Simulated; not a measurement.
# GeH2O (singlet): PBE, r2SCAN, PBE0, B3LYP, CAM-B3LYP, wB97M-V over vertical spin and charge gaps and displaced geometries, cc-pVDZ, part 2 of 3

Gaussian basis; cc-pVDZ, all electrons in the functionals. Earlier steps stand in the parts before.

### 13 PBE0, charge 0, triplet

File in.yaml:

```yaml
crystal:
  periodic: [false, false, false]
  atoms:
    - {symbol: Ge, position_ang: [0.000000, -0.045054, 0.336205]}
    - {symbol: O, position_ang: [0.000000, 0.151798, -1.443563]}
    - {symbol: H, position_ang: [0.000000, 1.535873, 0.576619]}
    - {symbol: H, position_ang: [0.000000, -0.698502, -1.891995]}
basis:
  gaussian: {orbitals: cc-pVDZ}
magnetization: {spin_polarized: true, initial_magnetization: 2}
hamiltonian: {xc: {name: PBE0}}
output: {orbitals: {seedname: orbitals}}
```

Started as:

```bash
$ dft run in.yaml --threads 1 --pin off --events-out ev --progress --plain --max-ram 2393MiB
```

Standard output (excerpt; [...] marks lines left out):

```text
Functional definition: PBE0
  name "PBE0"
  cite "Adamo & Barone, J. Chem. Phys. 110, 6158 (1999) doi:10.1063/1.478522"
  cite "Perdew, Burke & Ernzerhof, Phys. Rev. Lett. 77, 3865 (1996) doi:10.1103/PhysRevLett.77.3865"
  parent pbe
[...]
543 factors; integrals over basis functions are off by at most 1.4e-3 eV
[...]
mean field -58585.25638359 eV, -2152.9684615838 hartree, gradient 3.8e-5 eV, S^2 2.004009; 0 other end points of the search recorded, 0 dependent functions left out
reference -58585.25640461 eV, -2152.9684623565 hartree; 22, 20 occupied and 29, 31 virtual orbitals, 543 factors
Total energy: -58585.25640461 eV, -2152.9684623565 hartree
```

Wall time 1.9 s (1 thread of Arm Neoverse V2, shared host).

From the report: ⟨S²⟩ of the determinant 2.004 (pure triplet: 2.00).

From charge 0, singlet: +2.070 eV.

### 14 PBE0, charge 1, doublet

in.yaml: that of step 13 with these lines changed.

```diff
@@ -9,4 +9,5 @@
   gaussian: {orbitals: cc-pVDZ}
-magnetization: {spin_polarized: true, initial_magnetization: 2}
+total_charge: 1
+magnetization: {spin_polarized: true, initial_magnetization: 1}
 hamiltonian: {xc: {name: PBE0}}
-output: {orbitals: {seedname: orbitals}}
+output: {forces: true, orbitals: {seedname: orbitals}}
```

The command is unchanged.

Standard output:

```text
Functional definition: PBE0
  name "PBE0"
  cite "Adamo & Barone, J. Chem. Phys. 110, 6158 (1999) doi:10.1063/1.478522"
  cite "Perdew, Burke & Ernzerhof, Phys. Rev. Lett. 77, 3865 (1996) doi:10.1103/PhysRevLett.77.3865"
  parent pbe
  parameter a = 0.25
  parameter kappa = 0.804
  parameter beta = 0.06672455060314922
  exchange = (1 - a)*pbe_x(kappa = kappa, mu = beta*pi^2/3) + a*exact_x
  correlation = pbe_c(beta = beta)
542 factors; integrals over basis functions are off by at most 1.4e-3 eV
mean field evaluation 1: about -58560.4378 eV, gradient 6.7e1 eV
mean field evaluation 2: about -58410.7387 eV, gradient 1.4e2 eV
mean field evaluation 4: about -58578.0465 eV, gradient 4.8e0 eV
mean field evaluation 8: about -58578.2210 eV, gradient 7.8e-1 eV
mean field evaluation 16: about -58578.2250 eV, gradient 7.2e-4 eV
mean field -58578.22497251 eV, -2152.7100619929 hartree, gradient 4.6e-5 eV, S^2 0.758369; 0 other end points of the search recorded, 0 dependent functions left out
the calculation of the forces begins
reference -58578.22499282 eV, -2152.7100627392 hartree; 21, 20 occupied and 30, 31 virtual orbitals, 542 factors
Total energy: -58578.22499282 eV, -2152.7100627392 hartree
Atom 0 at     0.000000    -0.045054     0.336205 Å, force     0.000000     1.082422    -1.702053 eV/Å
Atom 1 at     0.000000     0.151798    -1.443563 Å, force    -0.000000    -0.500871     2.087741 eV/Å
Atom 2 at     0.000000     1.535873     0.576619 Å, force    -0.000000    -0.070168     0.604655 eV/Å
Atom 3 at     0.000000    -0.698502    -1.891995 Å, force    -0.000000    -0.511383    -0.990343 eV/Å
Dipole moment:     0.000000    -0.263187     0.254300 e Å
```

Run time: 2.2 s. Hardware: 1 thread of Arm Neoverse V2, shared host.

From the report: ⟨S²⟩ of the determinant 0.758 (pure doublet: 0.75).

From charge 0, singlet: +9.102 eV.

### 15 PBE0, displaced geometry v1

File in.yaml:

```yaml
crystal:
  periodic: [false, false, false]
  atoms:
    - {symbol: Ge, position_ang: [0.000242, -0.042466, 0.339038]}
    - {symbol: O, position_ang: [-0.000591, 0.138243, -1.451883]}
    - {symbol: H, position_ang: [0.047373, 1.581628, 0.525686]}
    - {symbol: H, position_ang: [-0.055404, -0.715561, -1.913126]}
basis:
  gaussian: {orbitals: cc-pVDZ}
hamiltonian: {xc: {name: PBE0}}
output: {orbitals: {seedname: orbitals}}
```

Launched as before.

Standard output (excerpt; [...] marks lines left out):

```text
Functional definition: PBE0
  name "PBE0"
  cite "Adamo & Barone, J. Chem. Phys. 110, 6158 (1999) doi:10.1063/1.478522"
  cite "Perdew, Burke & Ernzerhof, Phys. Rev. Lett. 77, 3865 (1996) doi:10.1103/PhysRevLett.77.3865"
  parent pbe
[...]
543 factors; integrals over basis functions are off by at most 1.2e-3 eV
[...]
mean field -58587.31786495 eV, -2153.0442196264 hartree, gradient 2.4e-5 eV, S^2 0.000000; 0 other end points of the search recorded, 0 dependent functions left out
reference -58587.31788444 eV, -2153.0442203428 hartree; 21, 21 occupied and 30, 30 virtual orbitals, 543 factors
Total energy: -58587.31788444 eV, -2153.0442203428 hartree
```

Wall time 1.1 s (1 thread of Arm Neoverse V2, shared host).

From charge 0, singlet: +0.009 eV.

### 16 PBE0, displaced geometry v2

File in.yaml:

```yaml
crystal:
  periodic: [false, false, false]
  atoms:
    - {symbol: Ge, position_ang: [0.030136, -0.045382, 0.333881]}
    - {symbol: O, position_ang: [-0.134738, 0.159844, -1.434293]}
    - {symbol: H, position_ang: [-0.058117, 1.511495, 0.577708]}
    - {symbol: H, position_ang: [0.024991, -0.778150, -1.872692]}
basis:
  gaussian: {orbitals: cc-pVDZ}
hamiltonian: {xc: {name: PBE0}}
output: {forces: true, orbitals: {seedname: orbitals}}
```

Launched as before.

Standard output (excerpt; [...] marks lines left out):

```text
Functional definition: PBE0
  name "PBE0"
  cite "Adamo & Barone, J. Chem. Phys. 110, 6158 (1999) doi:10.1063/1.478522"
  cite "Perdew, Burke & Ernzerhof, Phys. Rev. Lett. 77, 3865 (1996) doi:10.1103/PhysRevLett.77.3865"
  parent pbe
[...]
543 factors; integrals over basis functions are off by at most 1.4e-3 eV
[...]
Total energy: -58587.17382652 eV, -2153.0389263119 hartree
Atom 0 at     0.030136    -0.045382     0.333881 Å, force     0.115790    -0.323528     0.464736 eV/Å
Atom 1 at    -0.134738     0.159844    -1.434293 Å, force     0.591447    -2.830616    -1.803346 eV/Å
Atom 2 at    -0.058117     1.511495     0.577708 Å, force    -0.095309     0.349773     0.110602 eV/Å
Atom 3 at     0.024991    -0.778150    -1.872692 Å, force    -0.611929     2.804371     1.228008 eV/Å
Dipole moment:     0.056015    -0.297694     0.005084 e Å
```

It took 1.3 s on 1 thread of Arm Neoverse V2, shared host.

From charge 0, singlet: +0.153 eV.

### 17 B3LYP, charge 0, singlet

File in.yaml:

```yaml
crystal:
  periodic: [false, false, false]
  atoms:
    - {symbol: Ge, position_ang: [0.000000, -0.045054, 0.336205]}
    - {symbol: O, position_ang: [0.000000, 0.151798, -1.443563]}
    - {symbol: H, position_ang: [0.000000, 1.535873, 0.576619]}
    - {symbol: H, position_ang: [0.000000, -0.698502, -1.891995]}
basis:
  gaussian: {orbitals: cc-pVDZ}
hamiltonian: {xc: {name: B3LYP}}
```

Launched as before.

Standard output (excerpt; [...] marks lines left out):

```text
Functional definition: B3LYP
  name "B3LYP"
  cite "Stephens, Devlin, Chabalowski & Frisch, J. Phys. Chem. 98, 11623 (1994) doi:10.1021/j100096a001"
  cite "Becke, Phys. Rev. A 38, 3098 (1988) doi:10.1103/PhysRevA.38.3098"
  cite "Lee, Yang & Parr, Phys. Rev. B 37, 785 (1988) doi:10.1103/PhysRevB.37.785"
  cite "Vosko, Wilk & Nusair, Can. J. Phys. 58, 1200 (1980) doi:10.1139/p80-159"
[...]
542 factors; integrals over basis functions are off by at most 1.4e-3 eV
[...]
mean field -58598.06543137 eV, -2153.4391854076 hartree, gradient 4.5e-5 eV, S^2 0.000000; 0 other end points of the search recorded, 0 dependent functions left out
reference -58598.06561083 eV, -2153.4391920025 hartree; 21, 21 occupied and 30, 30 virtual orbitals, 542 factors
Total energy: -58598.06561083 eV, -2153.4391920025 hartree
```

It took 1.1 s on 1 thread of Arm Neoverse V2, shared host.

### 18 B3LYP, charge 0, triplet

in.yaml: that of step 17 with these lines changed.

```diff
@@ -9,2 +9,3 @@
   gaussian: {orbitals: cc-pVDZ}
+magnetization: {spin_polarized: true, initial_magnetization: 2}
 hamiltonian: {xc: {name: B3LYP}}
```

Same command.

Standard output (excerpt; [...] marks lines left out):

```text
Functional definition: B3LYP
  name "B3LYP"
  cite "Stephens, Devlin, Chabalowski & Frisch, J. Phys. Chem. 98, 11623 (1994) doi:10.1021/j100096a001"
  cite "Becke, Phys. Rev. A 38, 3098 (1988) doi:10.1103/PhysRevA.38.3098"
  cite "Lee, Yang & Parr, Phys. Rev. B 37, 785 (1988) doi:10.1103/PhysRevB.37.785"
  cite "Vosko, Wilk & Nusair, Can. J. Phys. 58, 1200 (1980) doi:10.1139/p80-159"
[...]
543 factors; integrals over basis functions are off by at most 1.4e-3 eV
[...]
mean field -58595.81963129 eV, -2153.3566537769 hartree, gradient 8.8e-5 eV, S^2 2.004125; 0 other end points of the search recorded, 0 dependent functions left out
reference -58595.81981143 eV, -2153.3566603970 hartree; 22, 20 occupied and 29, 31 virtual orbitals, 543 factors
Total energy: -58595.81981143 eV, -2153.3566603970 hartree
```

Wall time 1.8 s (1 thread of Arm Neoverse V2, shared host).

From the report: ⟨S²⟩ of the determinant 2.004 (pure triplet: 2.00).

From charge 0, singlet: +2.246 eV.

### 19 B3LYP, charge 1, doublet

in.yaml: that of step 18 with these lines changed.

```diff
@@ -9,3 +9,4 @@
   gaussian: {orbitals: cc-pVDZ}
-magnetization: {spin_polarized: true, initial_magnetization: 2}
+total_charge: 1
+magnetization: {spin_polarized: true, initial_magnetization: 1}
 hamiltonian: {xc: {name: B3LYP}}
```

Same command.

Standard output (excerpt; [...] marks lines left out):

```text
Functional definition: B3LYP
  name "B3LYP"
  cite "Stephens, Devlin, Chabalowski & Frisch, J. Phys. Chem. 98, 11623 (1994) doi:10.1021/j100096a001"
  cite "Becke, Phys. Rev. A 38, 3098 (1988) doi:10.1103/PhysRevA.38.3098"
  cite "Lee, Yang & Parr, Phys. Rev. B 37, 785 (1988) doi:10.1103/PhysRevB.37.785"
  cite "Vosko, Wilk & Nusair, Can. J. Phys. 58, 1200 (1980) doi:10.1139/p80-159"
[...]
542 factors; integrals over basis functions are off by at most 1.4e-3 eV
[...]
mean field -58588.88822478 eV, -2153.1019292858 hartree, gradient 3.4e-5 eV, S^2 0.757331; 0 other end points of the search recorded, 0 dependent functions left out
reference -58588.88840081 eV, -2153.1019357548 hartree; 21, 20 occupied and 30, 31 virtual orbitals, 542 factors
Total energy: -58588.88840081 eV, -2153.1019357548 hartree
```

Run time: 1.8 s. Hardware: 1 thread of Arm Neoverse V2, shared host.

From the report: ⟨S²⟩ of the determinant 0.757 (pure doublet: 0.75).

From charge 0, singlet: +9.177 eV.

### 20 B3LYP, displaced geometry v1

File in.yaml:

```yaml
crystal:
  periodic: [false, false, false]
  atoms:
    - {symbol: Ge, position_ang: [0.000242, -0.042466, 0.339038]}
    - {symbol: O, position_ang: [-0.000591, 0.138243, -1.451883]}
    - {symbol: H, position_ang: [0.047373, 1.581628, 0.525686]}
    - {symbol: H, position_ang: [-0.055404, -0.715561, -1.913126]}
basis:
  gaussian: {orbitals: cc-pVDZ}
hamiltonian: {xc: {name: B3LYP}}
```

The command is unchanged.

Standard output (excerpt; [...] marks lines left out):

```text
Functional definition: B3LYP
  name "B3LYP"
  cite "Stephens, Devlin, Chabalowski & Frisch, J. Phys. Chem. 98, 11623 (1994) doi:10.1021/j100096a001"
  cite "Becke, Phys. Rev. A 38, 3098 (1988) doi:10.1103/PhysRevA.38.3098"
  cite "Lee, Yang & Parr, Phys. Rev. B 37, 785 (1988) doi:10.1103/PhysRevB.37.785"
  cite "Vosko, Wilk & Nusair, Can. J. Phys. 58, 1200 (1980) doi:10.1139/p80-159"
[...]
543 factors; integrals over basis functions are off by at most 1.2e-3 eV
[...]
mean field -58598.06513423 eV, -2153.4391744879 hartree, gradient 6.2e-5 eV, S^2 0.000000; 0 other end points of the search recorded, 0 dependent functions left out
reference -58598.06531522 eV, -2153.4391811392 hartree; 21, 21 occupied and 30, 30 virtual orbitals, 543 factors
Total energy: -58598.06531522 eV, -2153.4391811392 hartree
```

Run time: 1.1 s. Hardware: 1 thread of Arm Neoverse V2, shared host.

From charge 0, singlet: 0.000 eV.

### 21 B3LYP, displaced geometry v2

File in.yaml:

```yaml
crystal:
  periodic: [false, false, false]
  atoms:
    - {symbol: Ge, position_ang: [0.030136, -0.045382, 0.333881]}
    - {symbol: O, position_ang: [-0.134738, 0.159844, -1.434293]}
    - {symbol: H, position_ang: [-0.058117, 1.511495, 0.577708]}
    - {symbol: H, position_ang: [0.024991, -0.778150, -1.872692]}
basis:
  gaussian: {orbitals: cc-pVDZ}
hamiltonian: {xc: {name: B3LYP}}
```

The command is unchanged.

Standard output (excerpt; [...] marks lines left out):

```text
Functional definition: B3LYP
  name "B3LYP"
  cite "Stephens, Devlin, Chabalowski & Frisch, J. Phys. Chem. 98, 11623 (1994) doi:10.1021/j100096a001"
  cite "Becke, Phys. Rev. A 38, 3098 (1988) doi:10.1103/PhysRevA.38.3098"
  cite "Lee, Yang & Parr, Phys. Rev. B 37, 785 (1988) doi:10.1103/PhysRevB.37.785"
  cite "Vosko, Wilk & Nusair, Can. J. Phys. 58, 1200 (1980) doi:10.1139/p80-159"
[...]
543 factors; integrals over basis functions are off by at most 1.4e-3 eV
[...]
mean field -58597.92326264 eV, -2153.4339608030 hartree, gradient 5.8e-5 eV, S^2 0.000000; 0 other end points of the search recorded, 0 dependent functions left out
reference -58597.92344713 eV, -2153.4339675830 hartree; 21, 21 occupied and 30, 30 virtual orbitals, 543 factors
Total energy: -58597.92344713 eV, -2153.4339675830 hartree
```

Run time: 1.1 s. Hardware: 1 thread of Arm Neoverse V2, shared host.

From charge 0, singlet: +0.142 eV.

### 22 CAM-B3LYP, charge 0, singlet

File in.yaml:

```yaml
crystal:
  periodic: [false, false, false]
  atoms:
    - {symbol: Ge, position_ang: [0.000000, -0.045054, 0.336205]}
    - {symbol: O, position_ang: [0.000000, 0.151798, -1.443563]}
    - {symbol: H, position_ang: [0.000000, 1.535873, 0.576619]}
    - {symbol: H, position_ang: [0.000000, -0.698502, -1.891995]}
basis:
  gaussian: {orbitals: cc-pVDZ}
hamiltonian: {xc: {name: CAM-B3LYP}}
```

Same command.

Standard output (excerpt; [...] marks lines left out):

```text
Functional definition: CAM-B3LYP
  name "CAM-B3LYP"
  cite "Yanai, Tew & Handy, Chem. Phys. Lett. 393, 51 (2004) doi:10.1016/j.cplett.2004.06.011"
  cite "Iikura, Tsuneda, Yanai & Hirao, J. Chem. Phys. 115, 3540 (2001) doi:10.1063/1.1383587"
  cite "Becke, Phys. Rev. A 38, 3098 (1988) doi:10.1103/PhysRevA.38.3098"
  cite "Lee, Yang & Parr, Phys. Rev. B 37, 785 (1988) doi:10.1103/PhysRevB.37.785"
[...]
542 factors; integrals over basis functions are off by at most 1.4e-3 eV
153 factors; integrals over basis functions are off by at most 7.2e-6 eV
[...]
mean field -58599.28676982 eV, -2153.4840687678 hartree, gradient 1.7e-5 eV, S^2 0.000000; 0 other end points of the search recorded, 0 dependent functions left out
reference -58599.28685748 eV, -2153.4840719891 hartree; 21, 21 occupied and 30, 30 virtual orbitals, 542 factors
Total energy: -58599.28685748 eV, -2153.4840719891 hartree
```

It took 1.3 s on 1 thread of Arm Neoverse V2, shared host.

(Continued in part 3 of 3.)
